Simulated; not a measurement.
# InPt3: antiphase boundaries, part 2 of 2

This session works out the energy of an antiphase boundary, starting from InPt3. The parent is relaxed first.

DFT PBEsol, scalar-relativistic, plane waves, PAW. Earlier steps stand in the parts before.

### Step 6. The relaxation run

The input, input.yaml:

```yaml
crystal:
  lattice:
    - [5.646761982, 0.0, 0.0]
    - [-2.823380991, 4.8902393255, 0.0]
    - [0.0, 0.0, 13.8316855549]
  atoms:
    - { symbol: In, position: [0.0, 0.0, 0.0] }
    - { symbol: In, position: [0.6666666667, 0.3333333333, 0.1666666667] }
    - { symbol: In, position: [0.3333333333, 0.6666666667, 0.3333333333] }
    - { symbol: Pt, position: [0.0, 0.5, 0.0] }
    - { symbol: Pt, position: [0.6666666667, 0.8333333333, 0.1666666667] }
    - { symbol: Pt, position: [0.3333333333, 0.1666666667, 0.3333333333] }
    - { symbol: Pt, position: [0.5, 0.5, 0.5] }
    - { symbol: Pt, position: [0.8333333333, 0.1666666667, 0.3333333333] }
    - { symbol: Pt, position: [0.1666666667, 0.8333333333, 0.1666666667] }
    - { symbol: Pt, position: [0.5, 0.0, 0.5] }
    - { symbol: Pt, position: [0.1666666667, 0.3333333333, 0.1666666667] }
    - { symbol: Pt, position: [0.8333333333, 0.6666666667, 0.3333333333] }
    - { symbol: Pt, position: [0.0, 0.0, 0.5] }
    - { symbol: Pt, position: [0.6666666667, 0.3333333333, 0.6666666667] }
    - { symbol: Pt, position: [0.3333333333, 0.6666666667, 0.8333333333] }
    - { symbol: In, position: [0.0, 0.5, 0.5] }
    - { symbol: In, position: [0.6666666667, 0.8333333333, 0.6666666667] }
    - { symbol: In, position: [0.3333333333, 0.1666666667, 0.8333333333] }
    - { symbol: Pt, position: [0.5, 0.5, 1.0] }
    - { symbol: Pt, position: [0.8333333333, 0.1666666667, 0.8333333333] }
    - { symbol: Pt, position: [0.1666666667, 0.8333333333, 0.6666666667] }
    - { symbol: Pt, position: [0.5, 1.0, 1.0] }
    - { symbol: Pt, position: [0.1666666667, 0.3333333333, 0.6666666667] }
    - { symbol: Pt, position: [0.8333333333, 0.6666666667, 0.8333333333] }
basis:
  ecutwfc: 420
kpoints:
  mp_grid: { grid: [9, 9, 3] }
hamiltonian:
  xc: pbesol
scf:
  occupations: { method: gaussian, width: 0.1 }
output:
  forces: true
  stress: true
  eigenvalues: true
  populations: true
  write_density: true
  write_potential: true
  elf: true
  volumetric_format: npy
relax:
  adjacent_minimum: "off"
  f_tol: 0.02
  max_steps: 45
  cell: { fix: [a, b, alpha, beta, gamma], stress_tol: 0.1 }
```

Started as:

```
dft run input.yaml --threads 4 --pin off --max-ram 9216MiB --backend cpu --events-out ev --progress --plain --runs-dir out
```

Output, cut to the lines that bear on the results:

```text
Warning: RAYON_NUM_THREADS=4 ignored (pool sized by the plan → 4); use --threads N
[...]
Pseudopotentials: kind: paw
Pseudopotential: In, paw, valence charge 13, recommended cutoff 420 eV (normal), In.paw
Pseudopotential: Pt, paw, valence charge 18, recommended cutoff 420 eV (normal), Pt.paw
Functional definition: PBEsol
[...]
Crystal: 24 atoms, lattice volume = 381.948 Å³
Basis set: ecut = 420 eV, 7391 PW (Γ), exchange–correlation on 80×80×192 points (8 copies of the dense FFT grid, shifted against one another)
Bands: 242, of which v1, the nominal top of the filled ones, is band 201 counted from 1 (200 counted from 0)
Symmetry: 8 space group operations
Space group: C2/m (ITA 12), of the structure as read, at distance tolerance 7.3e-5 Å
k-points: 70 of 243
[...]
SCF converged after 7 iterations
Free energy (F): -256069.250874 eV
[...]
E sigma→0 (E₀):  -256069.205106 eV
Entropy (-TS):   -0.091535 eV (-3.814 meV/atom)
Fermi energy:    20.755845 eV
[...]
--- Forces (eV/Å), atoms counted from 1 ---
  atom   1  In    -0.00377906    -0.00218184    -0.00279309
  atom   2  In     0.00000000     0.00000000     0.00000000
  atom   3  In     0.00377906     0.00218184     0.00279309
  atom   4  Pt    -0.00308471    -0.00178096     0.00400906
  atom   5  Pt    -0.00000000     0.00000000     0.00000000
  atom   6  Pt     0.00308471     0.00178096    -0.00400906
  atom   7  Pt    -0.00058781    -0.00130592    -0.00150237
  atom   8  Pt     0.00142486    -0.00014390     0.00150237
[...]
--- Stress (GPa, compression-positive) ---
        0.448993      -0.336390      -1.462743
       -0.336390       0.837423      -0.844515
       -1.462743      -0.844515       0.019688
  P = ⅓ Tr σ = 0.4354 GPa (4.354 kbar)
--- Band table (eV; the first three rows and the last of 70) ---
```

### Step 7. The log goes on: antiphase boundary on (1 1 1), shift by [0.5, 0.5, 0] of the cube

The log, continued, cut to the lines that bear on the results:

```text
[...]
--- Relaxed structure (5 steps of the walk, 5 accepted, 1 SCFs on fresh bases) ---
  F+E_penalty+E_count = -256069.25087375 eV   max|allowed force component| = 4.009e-3 eV/Å   (the final SCF, on the basis selected at the relaxed cell)
  cell:  # Å, volume = 382.8116 Å³
    - [5.646761981984339, 9.041903985308548e-12, 1.1159204999580364e-111]
    - [-2.823380990984339, 4.890239325509041, 4.724684740308773e-112]
    - [2.7334358184220722e-111, 2.914492553127455e-111, 13.862944732821164]
  atoms:
    - { symbol: In, position: [-0.01813286000227564, -0.009066430001137814, 0.004388189543562914] }
    - { symbol: In, position: [0.6666666666666665, 0.3333333333333333, 0.1666666666666666] }
    - { symbol: In, position: [0.35146619333560897, 0.6757330966678046, 0.3289451437897704] }
    - { symbol: Pt, position: [-0.009698470767076056, 0.4951507646164619, 0.0018916727903630604] }
[...]
    - { symbol: Pt, position: [0.48429054429530344, 0.9900653545735062, 0.997213940969308] }
    - { symbol: Pt, position: [0.16666666666666663, 0.33333333333333337, 0.6666666666666665] }
    - { symbol: Pt, position: [0.8490427890380299, 0.6724414769448694, 0.836119392364025] }
--- Löwdin populations: 24 sites ---
  site symbol       q [e]
     0     In     13.3626
     1     In     13.3712
     2     In     13.3626
     3     Pt     17.7622
     4     Pt     17.7796
     5     Pt     17.7622
     6     Pt     17.7557
     7     Pt     17.7557
     8     Pt     17.7218
     9     Pt     17.7557
    10     Pt     17.7218
    11     Pt     17.7557
    12     Pt     17.7622
    13     Pt     17.7796
    14     Pt     17.7622
    15     In     13.3626
    16     In     13.3712
    17     In     13.3626
    18     Pt     17.7557
    19     Pt     17.7557
    20     Pt     17.7218
    21     Pt     17.7557
    22     Pt     17.7218
    23     Pt     17.7557
  spilling = 0.005638 (of n_electrons = 402.000000)
```

Wall time 12 min (4 threads of Arm Neoverse V2, shared host); peak memory 4.8 GiB.

Relaxation path:

```csv
step,energy from step 1 (eV/cell),largest force component (eV/Å),pressure (GPa),volume (Å³)
1,0.0000,0.7860,0.72,381.95
2,-0.1100,0.9190,0.90,383.19
3,-0.2896,0.0657,0.01,383.57
4,-0.2937,0.0176,0.50,382.70
5,-0.2940,0.0040,0.44,382.81
6,-0.2944,0.0040,0.44,382.81
```

Step 1 is the start. Step 6 repeats the geometry before on a plane-wave basis chosen anew for that cell, so the energy can jump there without any move; the table keeps such jumps.

| input's cell | before | after | change |
| --- | --- | --- | --- |
| a (Å) | 5.647 | 5.647 | -0.0 % |
| b (Å) | 5.647 | 5.647 | -0.0 % |
| c (Å) | 13.832 | 13.863 | +0.2 % |
| volume (Å³/atom) | 15.91 | 15.95 | +0.2 % |

The largest move, 0.11 Å, apart from the change of the cell, is shared by several atoms, In18 among them.

By site:

```csv
atom,Löwdin electrons
In1,13.36
In2,13.37
In3,13.36
Pt4,17.76
Pt5,17.78
Pt6,17.76
Pt7,17.76
Pt8,17.76
Pt9,17.72
Pt10,17.76
Pt11,17.72
Pt12,17.76
Pt13,17.76
Pt14,17.78
Pt15,17.76
In16,13.36
In17,13.37
In18,13.36
Pt19,17.76
Pt20,17.76
Pt21,17.72
Pt22,17.76
Pt23,17.72
Pt24,17.76
```

The Löwdin counts miss 2.27 of the 402 electrons, which the atomic orbitals do not span, so they are no charges.

Density in a lattice plane of the grid's cell (edges 5.65 and 13.86 Å, at 0.172 of the third edge), which holds Pt and In.

Ten even steps from ' ' (0.14 e/Å³) to '@' (9.47 e/Å³):
```
                    
                ....
..    ##**    ..@@@@
      ++++      ++++
                    
  ..        ..      
  ..        ..      
                    
                    
  ..        ..      
                    
                ....
..  ..@@%%..  ..@@@@
    ..##**      ++++
                    
  ..                
  ..                
                    
                    
            ..      
```
Columns run along the first of these edges and rows up along the second, over one cell in 10 and 20 even steps from the bottom left corner. Atoms in the plane (fractional): Pt at (0.34, 0.33), Pt at (0.85, 0.34), In at (0.35, 0.83), Pt at (0.85, 0.84).

ELF in the same plane.

Values, 12 rows by 6 columns:
```
0.29 0.20 0.21 0.26 0.25 0.26
0.46 0.20 0.00 0.23 0.37 0.67
0.28 0.25 0.20 0.24 0.25 0.25
0.42 0.36 0.26 0.35 0.43 0.27
0.27 0.25 0.13 0.23 0.24 0.14
0.40 0.31 0.25 0.32 0.36 0.25
0.26 0.20 0.23 0.24 0.25 0.26
0.41 0.31 0.67 0.38 0.31 0.67
0.26 0.25 0.27 0.27 0.23 0.25
0.34 0.36 0.26 0.23 0.23 0.26
0.25 0.25 0.14 0.23 0.23 0.14
0.21 0.20 0.28 0.31 0.30 0.26
```
Columns run along the first of these edges and rows up along the second, over one cell in 6 and 12 even steps from the bottom left corner. Atoms in the plane (fractional): Pt at (0.34, 0.33), Pt at (0.85, 0.34), In at (0.35, 0.83), Pt at (0.85, 0.84).

Both are smooth fields of the valence electrons: close to the nuclei they are not physical.

### Step 8. Changed: chi_scale 0.0

The input, input.yaml:

```yaml
crystal:
  lattice:
    - [5.646761982, 0.0, 0.0]
    - [-2.823380991, 4.8902393255, 0.0]
    - [0.0, 0.0, 13.8629447328]
  atoms:
    - { symbol: In, position: [-0.01813286, -0.00906643, 0.0043881895] }
    - { symbol: In, position: [0.6666666667, 0.3333333333, 0.1666666667] }
    - { symbol: In, position: [0.3514661933, 0.6757330967, 0.3289451438] }
    - { symbol: Pt, position: [-0.0096984708, 0.4951507646, 0.0018916728] }
    - { symbol: Pt, position: [0.6666666667, 0.8333333333, 0.1666666667] }
    - { symbol: Pt, position: [0.3430318041, 0.1715159021, 0.3314416605] }
    - { symbol: Pt, position: [0.4842905443, 0.4900653546, 0.497213941] }
    - { symbol: Pt, position: [0.849042789, 0.1724414769, 0.3361193924] }
    - { symbol: Pt, position: [0.1666666667, 0.8333333333, 0.1666666667] }
    - { symbol: Pt, position: [0.4842905443, -0.0057748103, 0.497213941] }
    - { symbol: Pt, position: [0.1666666667, 0.3333333333, 0.1666666667] }
    - { symbol: Pt, position: [0.849042789, 0.6766013121, 0.3361193924] }
    - { symbol: Pt, position: [-0.0096984708, -0.0048492354, 0.5018916728] }
    - { symbol: Pt, position: [0.6666666667, 0.3333333333, 0.6666666667] }
    - { symbol: Pt, position: [0.3430318041, 0.6715159021, 0.8314416605] }
    - { symbol: In, position: [-0.01813286, 0.49093357, 0.5043881895] }
    - { symbol: In, position: [0.6666666667, 0.8333333333, 0.6666666667] }
    - { symbol: In, position: [0.3514661933, 0.1757330967, 0.8289451438] }
    - { symbol: Pt, position: [0.4842905443, 0.4942251897, 0.997213941] }
    - { symbol: Pt, position: [0.849042789, 0.1766013121, 0.8361193924] }
    - { symbol: Pt, position: [0.1666666667, 0.8333333333, 0.6666666667] }
    - { symbol: Pt, position: [0.4842905443, 0.9900653546, 0.997213941] }
    - { symbol: Pt, position: [0.1666666667, 0.3333333333, 0.6666666667] }
    - { symbol: Pt, position: [0.849042789, 0.6724414769, 0.8361193924] }
basis:
  ecutwfc: 420
kpoints:
  mp_grid: { grid: [9, 9, 3] }
hamiltonian:
  xc: pbesol
scf:
  occupations: { method: gaussian, width: 0.1 }
  initial_density: { chi_scale: 0.0 }
output:
  forces: true
  eigenvalues: true
  stress: true
```

Started as:

```
dft run input.yaml --threads 4 --pin off --max-ram 9216MiB --backend cpu --events-out ev --progress --plain --runs-dir out
```

Output, cut to the lines that bear on the results:

```text
Warning: RAYON_NUM_THREADS=4 ignored (pool sized by the plan → 4); use --threads N
[...]
[... 4 set-up lines as earlier in the session ...]
[...]
Crystal: 24 atoms, lattice volume = 382.812 Å³
Basis set: ecut = 420 eV, 7391 PW (Γ), exchange–correlation on 80×80×192 points (8 copies of the dense FFT grid, shifted against one another)
Bands: 242, of which v1, the nominal top of the filled ones, is band 201 counted from 1 (200 counted from 0)
[... 2 set-up lines as earlier in the session ...]
k-points: 70 of 243
[...]
SCF converged after 9 iterations
Free energy (F): -256069.250874 eV
[...]
E sigma→0 (E₀):  -256069.205106 eV
Entropy (-TS):   -0.091535 eV (-3.814 meV/atom)
Fermi energy:    20.755847 eV
[...]
--- Forces (eV/Å), atoms counted from 1 ---
  atom   1  In    -0.00377990    -0.00218233    -0.00278879
  atom   2  In     0.00000000     0.00000000     0.00000000
  atom   3  In     0.00377990     0.00218233     0.00278879
  atom   4  Pt    -0.00308791    -0.00178280     0.00401332
  atom   5  Pt     0.00000000     0.00000000     0.00000000
  atom   6  Pt     0.00308791     0.00178280    -0.00401332
  atom   7  Pt    -0.00058002    -0.00130731    -0.00149634
  atom   8  Pt     0.00142217    -0.00015134     0.00149634
[...]
--- Stress (GPa, compression-positive) ---
        0.448979      -0.336412      -1.462736
       -0.336412       0.837433      -0.844511
       -1.462736      -0.844511       0.019703
  P = ⅓ Tr σ = 0.4354 GPa (4.354 kbar)
--- Band table (eV; the first three rows and the last of 70) ---
[...]
```

Wall time 1.7 min (4 threads of Arm Neoverse V2, shared host); peak memory 4.7 GiB.

```csv
run,ending,energy change,pressure (GPa),gap (eV),force (eV/Å),cycles,time
step 6,converged,0,0.4,0.00,0.01,-,12 min
variant,converged,0.0 meV/atom,0.4,0.00,0.01,9,1.7 min
```

The changed start doesn't alter the result here (within 0.5 meV/atom).

Derived from the relaxed structure:

* boundary energy (mJ/m²): 275
* excess width (Å): 0.02
* gap on the mesh (eV): 0

### Step 9. Outcome

The summary covers parts 1 to 2. Changes of volume or cell count from the first structure of part 1.

```
                                                               quantity                                                                      value
                                                           relaxed cell  a = 3.993 Å, b = 3.993 Å, c = 3.993 Å, α = 90.00°, β = 90.00°, γ = 90.00°
                                                   space group (0.01 Å)                                                            Pm-3m (No. 221)
                                                                 volume                                                              15.91 Å³/atom
formation energy (elements from runs with the same settings, not shown)                                                              -0.37 eV/atom
           (111) antiphase boundary, shift by [0.5, 0.5, 0] of the cube       boundary energy 275 mJ/m²; excess width 0.02 Å; gap on the mesh 0 eV
                        step 8, run with chi_scale 0.0 (against step 6)                                                               0.0 meV/atom
```

The volume hardly moved (+0.4 %). The starts' symmetry was kept, so distortions that break it were not tested. The runs treat Pt without spin-orbit coupling.
